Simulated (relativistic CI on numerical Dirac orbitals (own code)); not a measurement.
# Cu XI (Cu¹⁰⁺): levels and lines

Aim: the low levels of Cu¹⁰⁺, their labels and the strongest lines; further runs change one setting each.

Program: relativistic CI on numerical Dirac orbitals (own code) version 4. Level of theory: Dirac-Coulomb-Breit CI, KLI orbitals optimised for each configuration, model QED (radiative potential, 1s self-energy scaled to tabulated hydrogen-like ionisation energies). These are calculated values, not measurements, unless marked.

### 1 The system

- ion: Cu¹⁰⁺ (Cu XI)
- nuclear charge: 29
- electrons: 19
- isotope: A = 63
- first configuration typed: [Ar] 3d

The outer shells:

first configuration typed
```
[Ar] core
3d [↑ ][  ][  ][  ][  ]
```

### 2 The main run

Settings of the run:

```ini
atom Cu  Z=29  charge=10  electrons=19
nucleus A=63  rms_radius_fm=3.8823
hamiltonian dirac-coulomb  breit=on  qed=on  c_scale=1
orbitals kli  potential=per-configuration
slater_scale 1
correlation none
mixing on
configurations
  [Ar] 3d
  [Ne] 3s2 3p5 3d2
  [Ne] 3s 3p6 3d2
  [Ar] 4s
  [Ar] 4p
  [Ar] 4d
  [Ar] 4f
  [Ne] 3s2 3p5 3d 4s
  [Ar] 5s
  [Ar] 5p
  [Ne] 3s2 3p5 3d 4p
  [Ar] 5d
  [Ar] 5f
  [Ar] 5g
  [Ar] 6s
  [Ne] 3s2 3p5 3d 4d
  [Ar] 6p
  [Ne] 3s 3p6 3d 4s
  [Ar] 6d
  [Ar] 7s
  [Ne] 3s2 3p5 3d 4f
  [Ar] 7p
  [Ne] 3s 3p6 3d 4p
  [Ne] 3s 3p6 4s2
  [Ne] 3p6 3d3
  [Ne] 3p5 3d4
end
```

On the command line:

```sh
python run_levels.py task.json out
```

The settings of every run stand in task.json; they run in order.

### 3 Slater integrals scaled by 0.9

Changes to the settings of step 2:

```diff
@@ -4,3 +4,3 @@
 orbitals kli  potential=per-configuration
-slater_scale 1
+slater_scale 0.9
 correlation none
```

### 4 Without QED terms

Changes to the settings of step 3:

```diff
@@ -2,5 +2,5 @@
 nucleus A=63  rms_radius_fm=3.8823
-hamiltonian dirac-coulomb  breit=on  qed=on  c_scale=1
+hamiltonian dirac-coulomb  breit=on  qed=off  c_scale=1
 orbitals kli  potential=per-configuration
-slater_scale 0.9
+slater_scale 1
 correlation none
```

### 5 Without the Breit term

Changes to the settings of step 4:

```diff
@@ -2,3 +2,3 @@
 nucleus A=63  rms_radius_fm=3.8823
-hamiltonian dirac-coulomb  breit=on  qed=off  c_scale=1
+hamiltonian dirac-coulomb  breit=off  qed=on  c_scale=1
 orbitals kli  potential=per-configuration
```

(Steps that only read results are left out.)

What does the calculation give? Wanted: lowest level; first excitation; lowest level of the other parity; fastest E1 line; ionisation energy.

The runs gave:

| run | time | mean size of shift, levels followed (cm⁻¹) | lowest level | ionisation energy (eV) |
| --- | --- | --- | --- | --- |
| main run | 1.3 s | 0 | 3d 2D3/2 | 264.33 |
| Slater integrals scaled by 0.9 | 1.3 s | 5178 | 3d 2D3/2 | 264.33 |
| without QED terms | 0.8 s | 19.6 | 3d 2D3/2 | 264.32 |
| without the Breit term | 0.8 s | 1041 | 3d 2D3/2 | 264.36 |

The measured ionisation energy (NIST) is 265.33 eV.

| quantity | value |
| --- | --- |
| lowest level | 3d 2D3/2 |
| first excitation | 3d 2D5/2, 3968.4 cm⁻¹ |
| lowest level of the other parity | 3p5 3d2 4D°1/2, 484395 cm⁻¹ |
| levels in the model | 615 |
| fastest E1 line (by rate) to the lowest level among the lowest 400 of 615 levels | 7.828 nm, from 4f 2F°5/2 |
| ionisation energy | 264.33 eV |
| ionisation energy, measured (NIST) | 265.33 eV |

The lowest level is 3d 2D3/2, 100 % pure in LS and 100 % in jj coupling; over the low levels the means are 88 and 58 %, so LS coupling describes them better. The ionisation energy from the two ground configurations alone is 0.38 % below the measured value. The largest mover is «Slater integrals scaled by 0.9» (5178 cm⁻¹ on average). Lifetimes count radiative decay inside the model alone.

**Sources of the measured values.**

From NIST: ionisation energy of Cu¹⁰⁺ 265.33 ± 0.25 eV.

Time and hardware: 4 timed runs behind this took 0.8 to 1.3 s of wall time each, on one thread of Arm Neoverse V2. The hosts were shared with other jobs.
